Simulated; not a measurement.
# GeP2H (quartet): one geometry, many settings, part 2 of 2

Gaussian basis; the settings change from run to run. The steps go on from the part before.

## 7. CCSDT on UHF/6-31G

The input, in.yaml:

```yaml
crystal:
  periodic: [false, false, false]
  atoms:
    - {symbol: Ge, position_ang: [0.000000, -0.153216, 1.323318]}
    - {symbol: P, position_ang: [0.000000, 0.855685, -0.731683]}
    - {symbol: P, position_ang: [0.000000, -0.512012, -2.264712]}
    - {symbol: H, position_ang: [0.000000, 0.480978, -3.290095]}
basis:
  gaussian: {orbitals: 6-31G, fitting: {mean_field: def2-universal-jkfit}}
magnetization: {spin_polarized: true, initial_magnetization: 3}
correlation: {method: ccsdt, electrons: outside_noble_gas}
scf: {lower_state_search: off}
```

On the command line:

```console
$ dft run in.yaml --threads 1 --pin off --events-out ev --progress --plain --max-ram 2393MiB
```

The program printed:

```text
Functional definition: HF
  name "HF"
  cite "Fock, Z. Phys. 61, 126 (1930) doi:10.1007/BF01340294"
  parent pbe
  exchange = exact_x
  correlation = 0
these checks for a lower state are left out or cut short: stability, starts, cluster_reference, orbital_swaps, neighbouring_geometries, increment
540 factors; integrals over basis functions are off by at most 8.9e-2 eV
mean field evaluation 1: about -75018.1216 eV, gradient 7.1e0 eV
mean field evaluation 2: about -75018.9006 eV, gradient 3.1e0 eV
mean field evaluation 4: about -75019.1635 eV, gradient 9.8e-1 eV
mean field evaluation 8: about -75019.2297 eV, gradient 1.7e-4 eV
mean field -75019.22973872 eV, -2756.9058430376 hartree, gradient 1.8e-6 eV, S^2 3.810122; 0 other end points of the search recorded, 0 dependent functions left out
24 core orbitals not correlated: weight in the atoms' cores, before any rotation towards them, 0.999 or more for the frozen orbitals, at most 0.000 for the correlated occupied ones
reference -75019.22973872 eV, -2756.9058430376 hartree; 9, 6 occupied and 24, 27 virtual orbitals, 540 factors
second order -3.44810603 eV of doubles, -0.00000000 eV of singles
cycle   1  -3.92582079 eV  change   -4.8e-1 eV  update   1.2e-1
cycle   2  -4.31370638 eV  change   -3.9e-1 eV  update   6.1e-2
cycle   3  -4.54534240 eV  change   -2.3e-1 eV  update   4.5e-2
cycle   4  -4.57088639 eV  change   -2.6e-2 eV  update   2.5e-2
cycle   5  -4.59274298 eV  change   -2.2e-2 eV  update   1.7e-2
cycle   6  -4.61101674 eV  change   -1.8e-2 eV  update   1.1e-2
cycle   7  -4.61840681 eV  change   -7.4e-3 eV  update   6.9e-3
cycle   8  -4.62212921 eV  change   -3.7e-3 eV  update   4.4e-3
cycle   9  -4.62672560 eV  change   -4.6e-3 eV  update   2.5e-3
cycle  10  -4.62594212 eV  change    7.8e-4 eV  update   1.6e-3
cycle  11  -4.62617238 eV  change   -2.3e-4 eV  update   1.0e-3
cycle  12  -4.62622987 eV  change   -5.7e-5 eV  update   5.4e-4
cycle  13  -4.62644395 eV  change   -2.1e-4 eV  update   3.3e-4
cycle  14  -4.62676835 eV  change   -3.2e-4 eV  update   1.8e-4
cycle  15  -4.62668288 eV  change    8.5e-5 eV  update   1.0e-4
cycle  16  -4.62658581 eV  change    9.7e-5 eV  update   5.5e-5
cycle  17  -4.62652284 eV  change    6.3e-5 eV  update   3.2e-5
cycle  18  -4.62650967 eV  change    1.3e-5 eV  update   2.0e-5
cycle  19  -4.62652230 eV  change   -1.3e-5 eV  update   1.5e-5
cycle  20  -4.62653489 eV  change   -1.3e-5 eV  update   8.6e-6
cycle  21  -4.62653746 eV  change   -2.6e-6 eV  update   5.5e-6
cycle  22  -4.62653377 eV  change    3.7e-6 eV  update   3.8e-6
cycle  23  -4.62653239 eV  change    1.4e-6 eV  update   2.6e-6
cycle  24  -4.62653188 eV  change    5.1e-7 eV  update   1.7e-6
cycle  25  -4.62653379 eV  change   -1.9e-6 eV  update   1.1e-6
cycle  26  -4.62653480 eV  change   -1.0e-6 eV  update   6.7e-7
Total energy: -75023.85627352 eV, -2757.0758650554 hartree
Checks for a lower state left out: stability, starts, cluster_reference, orbital_swaps, neighbouring_geometries, increment
```

Run time: 16 s. Hardware: 1 thread of Arm Neoverse V1, shared host.

From the report: ⟨S²⟩ of the determinant 3.810 (pure quartet: 3.75); correlation -4.6265 eV; T1 0.057; largest double amplitude 0.15.

## 8. CISD/cc-pVDZ

The input, in.yaml:

```yaml
crystal:
  periodic: [false, false, false]
  atoms:
    - {symbol: Ge, position_ang: [0.000000, -0.153216, 1.323318]}
    - {symbol: P, position_ang: [0.000000, 0.855685, -0.731683]}
    - {symbol: P, position_ang: [0.000000, -0.512012, -2.264712]}
    - {symbol: H, position_ang: [0.000000, 0.480978, -3.290095]}
basis:
  gaussian: {orbitals: cc-pVDZ, fitting: {mean_field: def2-universal-jkfit}}
magnetization: {spin_polarized: false, initial_magnetization: 3}
correlation: {active_space: {ras: {orbitals: [6, 3, 35], electrons: 15, max_holes: 2, max_particles: 2}, fixed_orbitals: true}}
output: {forces: true}
```

The command is unchanged.

The program printed:

```text
Functional definition: HF
  name "HF"
  cite "Fock, Z. Phys. 61, 126 (1930) doi:10.1007/BF01340294"
  parent pbe
  exchange = exact_x
  correlation = 0
540 factors; integrals over basis functions are off by at most 3.8e-1 eV
mean field evaluation 1: about -75029.2993 eV, gradient 8.8e0 eV
mean field evaluation 2: about -75029.9642 eV, gradient 5.1e0 eV
mean field evaluation 4: about -75030.2272 eV, gradient 7.8e-1 eV
mean field evaluation 8: about -75030.2951 eV, gradient 2.3e-1 eV
mean field evaluation 16: about -75026.4223 eV, gradient 1.5e1 eV
mean field evaluation 32: about -75029.3945 eV, gradient 1.0e-2 eV
mean field evaluation 64: about -75030.1811 eV, gradient 2.7e0 eV
mean field evaluation 96: about -75030.2913 eV, gradient 2.4e-1 eV
mean field evaluation 128: about -75030.2970 eV, gradient 7.7e-6 eV
mean field -75030.29700881 eV, -2757.3125577118 hartree, gradient 1.9e-6 eV, S^2 3.750000; 21 other end points of the search recorded, 0 dependent functions left out
reference -75030.29700881 eV, -2757.3125577118 hartree; 33, 30 occupied and 35, 38 virtual orbitals, 540 factors
state -75037.93741648 eV, -2757.5933375149 hartree
the calculation of the forces begins
Total energy: -75037.93741648 eV, -2757.5933375149 hartree
Atom 0 at     0.000000    -0.153216     1.323318 Å, force     0.000000    -0.073311     0.200967 eV/Å
Atom 1 at     0.000000     0.855685    -0.731683 Å, force    -0.000000     0.693340     0.573017 eV/Å
Atom 2 at     0.000000    -0.512012    -2.264712 Å, force    -0.000000    -0.614864    -0.722969 eV/Å
Atom 3 at     0.000000     0.480978    -3.290095 Å, force     0.000000    -0.005164    -0.051015 eV/Å
Dipole moment:     0.000000     0.108882     0.035946 e Å
```

Wall time 70 s (1 thread of Arm Neoverse V1, shared host).

From the report: 293,138 determinants.

## 9. HF (ROHF)/STO-3G

The input, in.yaml:

```yaml
crystal:
  periodic: [false, false, false]
  atoms:
    - {symbol: Ge, position_ang: [0.000000, -0.153216, 1.323318]}
    - {symbol: P, position_ang: [0.000000, 0.855685, -0.731683]}
    - {symbol: P, position_ang: [0.000000, -0.512012, -2.264712]}
    - {symbol: H, position_ang: [0.000000, 0.480978, -3.290095]}
basis:
  gaussian: {orbitals: STO-3G}
magnetization: {spin_polarized: false, initial_magnetization: 3}
hamiltonian: {xc: hf}
output: {orbitals: {seedname: orbitals}}
```

Same command.

The program printed:

```text
Functional definition: HF
  name "HF"
  cite "Fock, Z. Phys. 61, 126 (1930) doi:10.1007/BF01340294"
  parent pbe
  exchange = exact_x
  correlation = 0
378 factors; integrals over basis functions are off by at most 1.5e-5 eV
mean field evaluation 1: about -74177.6390 eV, gradient 7.3e0 eV
mean field evaluation 2: about -74177.6682 eV, gradient 7.3e0 eV
mean field evaluation 4: about -74178.2367 eV, gradient 1.4e0 eV
mean field evaluation 8: about -74178.5164 eV, gradient 7.1e-1 eV
mean field evaluation 16: about -74178.6638 eV, gradient 5.4e-1 eV
mean field evaluation 32: about -74177.6390 eV, gradient 7.3e0 eV
mean field evaluation 64: about -74178.5676 eV, gradient 2.7e-1 eV
mean field evaluation 96: about -74178.5158 eV, gradient 8.1e-1 eV
mean field evaluation 128: about -74178.7142 eV, gradient 9.9e-3 eV
mean field evaluation 160: about -74175.3969 eV, gradient 4.6e0 eV
mean field evaluation 192: about -74178.7140 eV, gradient 1.7e-1 eV
mean field evaluation 224: about -74178.5626 eV, gradient 4.6e-2 eV
mean field -74178.71471585 eV, -2726.0174856689 hartree, gradient 5.2e-6 eV, S^2 3.750000; 9 other end points of the search recorded, 0 dependent functions left out
reference -74178.71471585 eV, -2726.0174856689 hartree; 33, 30 occupied and 4, 7 virtual orbitals, 378 factors
Total energy: -74178.71471585 eV, -2726.0174856689 hartree
```

It took 2.4 s on 1 thread of Arm Neoverse V1, shared host.

## 10. CISD/cc-pVDZ

Changes to in.yaml since step 9:

```diff
@@ -8,5 +8,6 @@
 basis:
-  gaussian: {orbitals: STO-3G}
+  gaussian: {orbitals: cc-pVDZ}
 magnetization: {spin_polarized: false, initial_magnetization: 3}
-hamiltonian: {xc: hf}
-output: {orbitals: {seedname: orbitals}}
+correlation: {active_space: {ras: {orbitals: [6, 3, 35], electrons: 15, max_holes: 2, max_particles: 2}, fixed_orbitals: true}}
+accuracy: high
+output: {forces: true}
```

Launched as before.

The program printed:

```text
Functional definition: HF
  name "HF"
  cite "Fock, Z. Phys. 61, 126 (1930) doi:10.1007/BF01340294"
  parent pbe
  exchange = exact_x
  correlation = 0
1411 factors; integrals over basis functions are off by at most 4.4e-9 eV
mean field evaluation 1: about -75029.2680 eV, gradient 8.8e0 eV
mean field evaluation 2: about -75029.3075 eV, gradient 8.8e0 eV
mean field evaluation 4: about -75030.1400 eV, gradient 3.0e0 eV
mean field evaluation 8: about -75030.2518 eV, gradient 5.3e-1 eV
mean field evaluation 16: about -75030.3001 eV, gradient 2.1e-5 eV
mean field evaluation 32: about -75029.8871 eV, gradient 4.4e-5 eV
mean field evaluation 64: about -75029.0205 eV, gradient 5.2e0 eV
mean field evaluation 96: about -75030.2597 eV, gradient 4.6e-1 eV
mean field evaluation 128: about -75029.5390 eV, gradient 6.7e0 eV
mean field evaluation 160: about -75029.8821 eV, gradient 3.9e-1 eV
mean field evaluation 192: about -75029.3537 eV, gradient 1.1e0 eV
mean field evaluation 224: about -75030.3001 eV, gradient 1.8e-4 eV
mean field -75030.30008755 eV, -2757.3126708533 hartree, gradient 1.6e-8 eV, S^2 3.750000; 21 other end points of the search recorded, 0 dependent functions left out
reference -75030.30008755 eV, -2757.3126708533 hartree; 33, 30 occupied and 35, 38 virtual orbitals, 1411 factors
state -75037.94083874 eV, -2757.5934632806 hartree
the calculation of the forces begins
Total energy: -75037.94083874 eV, -2757.5934632806 hartree
Atom 0 at     0.000000    -0.153216     1.323318 Å, force     0.000000    -0.073559     0.200677 eV/Å
Atom 1 at     0.000000     0.855685    -0.731683 Å, force    -0.000000     0.694406     0.573239 eV/Å
Atom 2 at     0.000000    -0.512012    -2.264712 Å, force    -0.000000    -0.614857    -0.724305 eV/Å
Atom 3 at     0.000000     0.480978    -3.290095 Å, force     0.000000    -0.005990    -0.049611 eV/Å
Dipole moment:     0.000000     0.108849     0.036031 e Å
```

Run time: 84 s. Hardware: 1 thread of Arm Neoverse V1, shared host; peak memory 0.29 GiB.

From the report: 293,138 determinants.

## 11. All runs side by side

```tsv
level	correlated	functions	energy (eV)	time
BCCD on UHF/cc-pVDZ	outside noble gas	68	-75039.1205	11 s
MP2 on ROHF/cc-pVDZ	valence	68	-75038.3831	34 s
HF (ROHF)/cc-pVDZ		68	-75030.2999	8 s
NEVPT2(7,5)/STO-3G (mean of several states)	outside noble gas	37	-74180.4422	9 s
MP2 on ROHF/cc-pVDZ	outside noble gas	68	-75037.9175	29 s
CCSDT on UHF/6-31G	outside noble gas	57	-75023.8563	16 s
CISD/cc-pVDZ	outside noble gas	68	-75037.9374	70 s
HF (ROHF)/STO-3G		37	-74178.7147	2.4 s
CISD/cc-pVDZ	outside noble gas	68	-75037.9408	84 s
```

## 12. Summary of results

What follows sums up all 2 parts.

| quantity | value |
| --- | --- |
| runs | 9 |
| quickest | HF (ROHF)/STO-3G, 2.4 s |
| slowest | CISD/cc-pVDZ, 84 s |

Total energies in different bases, with other cores or another treatment of relativity can't be set against each other. «valence» and «outside noble gas» are the program's key words; the logs give how many orbitals each freezes, and for Ga to Kr the 3d shell needn't follow the word's plain sense. CISD/cc-pVDZ took 35 times as long as HF (ROHF)/STO-3G; the jobs differ in more than the method.
